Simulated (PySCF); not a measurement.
# PBE/def2-TZVPP (core potential) run of RbLi (SMILES [Li][Rb])

Aim: the energy change on altering one bond length of RbLi at PBE/def2-TZVPP (core potential), from 2 runs. 

The results are computed with PySCF 2.14.0.

2 further runs of the same task are left out: 2 set aside as unsound or not needed.

### 1 The molecule

RbLi: 2 atoms, total charge 0, spin state singlet. As SMILES, `[Li][Rb]`. The shape is that of a PBE0-D4/def2-TZVP optimisation.

Bond lengths: Li1–Rb2 3.553 Å.

### 2 The energy at PBE/def2-TZVPP (core potential)

File job.py:

```python
# LiRb
from pyscf import gto, dft

mol = gto.Mole()
mol.atom = 'Li -0.000000 0.000000 -0.201360; Rb 0.000000 -0.000000 3.351730'
mol.ecp = {'Rb': 'def2-svp'}
mol.max_memory = 1860
mol.verbose = 4
mol.basis = 'def2-tzvpp'
mol.build()

calc0 = dft.RKS(mol)
calc0.xc = 'pbe'
calc0.grids.level = 5
calc0.conv_tol = 1e-10
calc0.kernel()
if not calc0.converged:
    calc0 = calc0.newton().run(calc0.mo_coeff, calc0.mo_occ)

etot = calc0.e_tot
print(f'total energy: {etot:.8f} hartree')
```

Run with:

```
$ OMP_NUM_THREADS=1 python job.py
```

The program printed:

```text
PySCF version 2.14.0

[INPUT] num. atoms = 2
[INPUT] num. electrons = 12
[INPUT] charge = 0
[INPUT] spin (= nelec alpha-beta = 2S) = 0
[INPUT] symmetry False subgroup None
[INPUT] Mole.unit = angstrom
[INPUT] Symbol           X                Y                Z      unit          X                Y                Z       unit  Magmom
[INPUT]  1 Li     0.000000000000   0.000000000000  -0.201360000000 AA    0.000000000000   0.000000000000  -0.380515252442 Bohr   0.0
[INPUT]  2 Rb     0.000000000000   0.000000000000   3.351730000000 AA    0.000000000000   0.000000000000   6.333851743488 Bohr   0.0

nuclear repulsion = 4.02122791565651
number of shells = 23
number of NR pGTOs = 75
number of NR cGTOs = 59
basis = def2-tzvpp
ecp = {'Rb': 'def2-svp'}

******** <class 'pyscf.dft.rks.RKS'> ********
method = RKS
initial guess = minao
damping factor = 0
level_shift factor = 0
DIIS = <class 'pyscf.scf.diis.CDIIS'>
diis_start_cycle = 1
diis_space = 8
diis_damp = 0
SCF conv_tol = 1e-10
SCF conv_tol_grad = None
SCF max_cycles = 50
direct_scf = True
direct_scf_tol = 1e-13
XC library pyscf.dft.libxc version 7.0.0
    S. Lehtola, C. Steigemann, M. J.T. Oliveira, and M. A.L. Marques.,  SoftwareX 7, 1–5 (2018)
XC functionals = pbe
    J. P. Perdew, K. Burke, and M. Ernzerhof.,  Phys. Rev. Lett. 77, 3865 (1996)
    J. P. Perdew, K. Burke, and M. Ernzerhof.,  Phys. Rev. Lett. 78, 1396 (1997)
    J. P. Perdew, K. Burke, and M. Ernzerhof.,  Phys. Rev. Lett. 77, 3865 (1996)
    J. P. Perdew, K. Burke, and M. Ernzerhof.,  Phys. Rev. Lett. 78, 1396 (1997)
radial grids:
    Treutler-Ahlrichs [JCP 102, 346 (1995); DOI:10.1063/1.469408] (M4) radial grids

becke partition: Becke, JCP 88, 2547 (1988); DOI:10.1063/1.454033
pruning grids: <function nwchem_prune>
grids dens level: 5
symmetrized grids: False
atomic radii adjust function: <function treutler_atomic_radii_adjust>
small_rho_cutoff = 0
Set gradient conv threshold to 1e-05
Initial guess from minao.
tot grids = 88904
init E= -28.8946387480687
  HOMO = -0.222912007958534  LUMO = -0.160927245268968  gap/eV = 1.68669
cycle= 1 E= -31.5020714156798  delta_E= -2.61  |g|= 0.358  |ddm|= 2.71
  HOMO = -0.0837418267231758  LUMO = -0.0370033437310191  gap/eV = 1.27182
cycle= 2 E= -31.4958599032745  delta_E= 0.00621  |g|= 0.307  |ddm|= 2.52
  HOMO = -0.0960705614263067  LUMO = -0.0543059310236966  gap/eV = 1.13647
cycle= 3 E= -31.5469562450007  delta_E= -0.0511  |g|= 0.0991  |ddm|= 1.69
  HOMO = -0.104907239648405  LUMO = -0.0577231364644606  gap/eV = 1.28394
cycle= 4 E= -31.5655618872877  delta_E= -0.0186  |g|= 0.0565  |ddm|= 0.996
  HOMO = -0.0994350181324415  LUMO = -0.0589166461728337  gap/eV = 1.10256
cycle= 5 E= -31.5680523692648  delta_E= -0.00249  |g|= 0.0145  |ddm|= 0.176
  HOMO = -0.101248693949959  LUMO = -0.0613654188512387  gap/eV = 1.08528
cycle= 6 E= -31.5684205867308  delta_E= -0.000368  |g|= 0.00286  |ddm|= 0.104
  HOMO = -0.101756552724485  LUMO = -0.0620952392240546  gap/eV = 1.07924
cycle= 7 E= -31.5684297522431  delta_E= -9.17e-06  |g|= 0.000743  |ddm|= 0.0185
  HOMO = -0.101686910725089  LUMO = -0.0620933400280848  gap/eV = 1.07740
cycle= 8 E= -31.5684307256487  delta_E= -9.73e-07  |g|= 4.31e-05  |ddm|= 0.00559
  HOMO = -0.101689241798508  LUMO = -0.0620985275681225  gap/eV = 1.07732
cycle= 9 E= -31.5684307285598  delta_E= -2.91e-09  |g|= 8.38e-06  |ddm|= 0.000435
  HOMO = -0.101690082079366  LUMO = -0.0620992125235833  gap/eV = 1.07732
cycle= 10 E= -31.5684307286969  delta_E= -1.37e-10  |g|= 1.48e-06  |ddm|= 6.27e-05
  HOMO = -0.101690222671312  LUMO = -0.0620991825277668  gap/eV = 1.07733
cycle= 11 E= -31.568430728701  delta_E= -4.11e-12  |g|= 1.47e-07  |ddm|= 9.27e-06
  HOMO = -0.101690148522206  LUMO = -0.062099144133678  gap/eV = 1.07733
Extra cycle  E= -31.5684307287009  delta_E= 9.95e-14  |g|= 2e-07  |ddm|= 1.35e-06
converged SCF energy = -31.5684307287009
total energy: -31.56843073 hartree
```

Wall time 6 s (1 thread of AMD EPYC (Zen 3), shared host); peak memory 0.28 GiB.

### 3 The distorted shape at the same level

File job.py:

```python
from pyscf import gto, dft

mol = gto.Mole()
mol.atom = [
    ('Li', (-0.000000, 0.000000, -0.734370)),
    ('Rb', (0.000000, -0.000000, 3.351730)),
]
mol.ecp = {'Rb': 'def2-svp'}
mol.basis = 'def2-tzvpp'
mol.max_memory = 1860
mol.verbose = 4
mol.build()

mf = dft.RKS(mol)
mf.xc = 'pbe'
mf.conv_tol = 1e-10
mf.grids.level = 5
mf.kernel()
if not mf.converged:
    mf = mf.newton().run(mf.mo_coeff, mf.mo_occ)

e_final = mf.e_tot
print('E = %.10f Eh' % e_final)
```

Run with:

```
$ OMP_NUM_THREADS=1 python job.py
```

The program printed:

```text
PySCF version 2.14.0

[INPUT] num. atoms = 2
[INPUT] num. electrons = 12
[INPUT] charge = 0
[INPUT] spin (= nelec alpha-beta = 2S) = 0
[INPUT] symmetry False subgroup None
[INPUT] Mole.unit = angstrom
[INPUT] Symbol           X                Y                Z      unit          X                Y                Z       unit  Magmom
[INPUT]  1 Li     0.000000000000   0.000000000000  -0.734370000000 AA    0.000000000000   0.000000000000  -1.387758174097 Bohr   0.0
[INPUT]  2 Rb     0.000000000000   0.000000000000   3.351730000000 AA    0.000000000000   0.000000000000   6.333851743488 Bohr   0.0

nuclear repulsion = 3.49668013382932
number of shells = 23
number of NR pGTOs = 75
number of NR cGTOs = 59
basis = def2-tzvpp
ecp = {'Rb': 'def2-svp'}

******** <class 'pyscf.dft.rks.RKS'> ********
method = RKS
initial guess = minao
damping factor = 0
level_shift factor = 0
DIIS = <class 'pyscf.scf.diis.CDIIS'>
diis_start_cycle = 1
diis_space = 8
diis_damp = 0
SCF conv_tol = 1e-10
SCF conv_tol_grad = None
SCF max_cycles = 50
direct_scf = True
direct_scf_tol = 1e-13
XC library pyscf.dft.libxc version 7.0.0
    S. Lehtola, C. Steigemann, M. J.T. Oliveira, and M. A.L. Marques.,  SoftwareX 7, 1–5 (2018)
XC functionals = pbe
    J. P. Perdew, K. Burke, and M. Ernzerhof.,  Phys. Rev. Lett. 77, 3865 (1996)
    J. P. Perdew, K. Burke, and M. Ernzerhof.,  Phys. Rev. Lett. 78, 1396 (1997)
    J. P. Perdew, K. Burke, and M. Ernzerhof.,  Phys. Rev. Lett. 77, 3865 (1996)
    J. P. Perdew, K. Burke, and M. Ernzerhof.,  Phys. Rev. Lett. 78, 1396 (1997)
radial grids:
    Treutler-Ahlrichs [JCP 102, 346 (1995); DOI:10.1063/1.469408] (M4) radial grids

becke partition: Becke, JCP 88, 2547 (1988); DOI:10.1063/1.454033
pruning grids: <function nwchem_prune>
grids dens level: 5
symmetrized grids: False
atomic radii adjust function: <function treutler_atomic_radii_adjust>
small_rho_cutoff = 0
Set gradient conv threshold to 1e-05
[... 1 set-up line as earlier in the session ...]
tot grids = 88904
init E= -28.8839152406001
  HOMO = -0.211949757585603  LUMO = -0.161406761273995  gap/eV = 1.37534
cycle= 1 E= -31.4886278744297  delta_E= -2.6  |g|= 0.36  |ddm|= 2.98
  HOMO = -0.105211815274867  LUMO = -0.0426126780601934  gap/eV = 1.70341
cycle= 2 E= -31.4632525203115  delta_E= 0.0254  |g|= 0.321  |ddm|= 3.07
  HOMO = -0.0923821924081196  LUMO = -0.0552880756795102  gap/eV = 1.00938
cycle= 3 E= -31.5318221460044  delta_E= -0.0686  |g|= 0.116  |ddm|= 2.06
  HOMO = -0.103797003579879  LUMO = -0.0597854807045588  gap/eV = 1.19761
cycle= 4 E= -31.5559223095627  delta_E= -0.0241  |g|= 0.0826  |ddm|= 1.39
  HOMO = -0.0947796892926414  LUMO = -0.0619537121565408  gap/eV = 0.89324
cycle= 5 E= -31.5636740503883  delta_E= -0.00775  |g|= 0.0273  |ddm|= 0.292
  HOMO = -0.0983802365933917  LUMO = -0.0662199916568686  gap/eV = 0.87512
cycle= 6 E= -31.5651906123471  delta_E= -0.00152  |g|= 0.00599  |ddm|= 0.188
  HOMO = -0.0990990457154763  LUMO = -0.0673236574484322  gap/eV = 0.86465
cycle= 7 E= -31.5651932380101  delta_E= -2.63e-06  |g|= 0.00402  |ddm|= 0.0166
  HOMO = -0.098969880790496  LUMO = -0.0673702743872555  gap/eV = 0.85987
cycle= 8 E= -31.5652282628882  delta_E= -3.5e-05  |g|= 0.000594  |ddm|= 0.0262
  HOMO = -0.0989431464972506  LUMO = -0.0674006911189002  gap/eV = 0.85831
cycle= 9 E= -31.5652289377457  delta_E= -6.75e-07  |g|= 8.02e-05  |ddm|= 0.00375
  HOMO = -0.0989590027691369  LUMO = -0.0674142424921471  gap/eV = 0.85838
cycle= 10 E= -31.5652289491034  delta_E= -1.14e-08  |g|= 1.12e-05  |ddm|= 0.00055
  HOMO = -0.0989574296717155  LUMO = -0.0674132210009948  gap/eV = 0.85836
cycle= 11 E= -31.5652289493971  delta_E= -2.94e-10  |g|= 8.17e-07  |ddm|= 8.05e-05
  HOMO = -0.0989575767930981  LUMO = -0.067413438623579  gap/eV = 0.85836
cycle= 12 E= -31.5652289493977  delta_E= -6.68e-13  |g|= 7.8e-08  |ddm|= 6.04e-06
  HOMO = -0.0989575644798575  LUMO = -0.0674134460898912  gap/eV = 0.85836
Extra cycle  E= -31.5652289493976  delta_E= 1.21e-13  |g|= 2.39e-07  |ddm|= 2.14e-06
converged SCF energy = -31.5652289493976
E = -31.5652289494 Eh
```

It took 6.3 s on 1 thread of AMD EPYC (Zen 3), shared host; peak memory 0.28 GiB.

### 4 Outcome

Level: PBE/def2-TZVPP (core potential).

```
                                                           quantity         value
                                          first shape: total energy  -31.56843 Eh
                                         first shape: dipole moment        3.23 D
                                           first shape: HOMO energy      -2.77 eV
                                           first shape: LUMO energy      -1.69 eV
                                         first shape: HOMO–LUMO gap       1.08 eV
                                      distorted shape: total energy  -31.56523 Eh
                                     distorted shape: dipole moment        3.61 D
                                       distorted shape: HOMO energy      -2.69 eV
                                       distorted shape: LUMO energy      -1.83 eV
                                     distorted shape: HOMO–LUMO gap       0.86 eV
energy change with the Li1–Rb2 bond stretched from 3.553 to 4.086 Å      0.087 eV
```

What this shows: With the Li1–Rb2 bond stretched from 3.553 to 4.086 Å the energy rises by 0.09 eV (2.0 kcal/mol). The first shape isn't relaxed at this level, so the change isn't measured from a minimum.
